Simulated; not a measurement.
**Ba in [Xe] 6s2: an all-electron calculation**

Aim: the levels, the sizes of the orbitals and the parts of the energy of neutral barium.

Method: Dirac Kohn-Sham, PBE, spin-unpolarised, spherical densities, point nucleus. Code: a radial shooting solver on a logarithmic mesh, Libxc functionals.

## 1. Starting point

- element: barium (Z = 56)
- charge: 0
- electrons: 56
- configuration: [Xe] 6s2

The outer shells:

Ba
```
[Xe] core
6s [↑↓]
```

## 2. The calculation

The run's settings:

```text
Z 56
configuration [Xe] 6s2 5d0 6p0
relativity Dirac
functional pbe,pbe
spin unpolarised
j_filling energy
nucleus point
c 137.035999084
```

Started as:

```
python run_ks.py task.json out
```

The same process makes all the runs of this session.

**Question.** What will this run give?

**Answer**, as computed:

| quantity | value |
| --- | --- |
| total energy | -8139.3267 hartree |
| exchange-correlation share of it | 2.44 % |
| −T/E | 1.0676 |
| highest occupied level | 6s1/2, -3.229 eV |
| most extended occupied level | 6s1/2, <r> = 4.79 bohr |
| radius at density 0.001 e/bohr³ | 5.52 bohr |
| maxima of the radial density | 4 |
| ionisation energy, NIST | 5.212 (exp.) eV |

6 principal shells are occupied and 4 maxima appear in the radial density; where shells overlap, one shows as a shoulder or not at all. Relativity lifts −T/E to 1.068. Minus the highest eigenvalue, 3.229 eV, is 62 % of the tabulated ionisation energy (5.212 eV); the potential of a semilocal functional falls off too fast, so its top eigenvalue is too shallow. 

**Sources of the measured values.**

NIST reports: ionisation energy of Ba 5.21166 eV.

Run time: the run behind this took 3.7 s on one thread (processor not recorded).
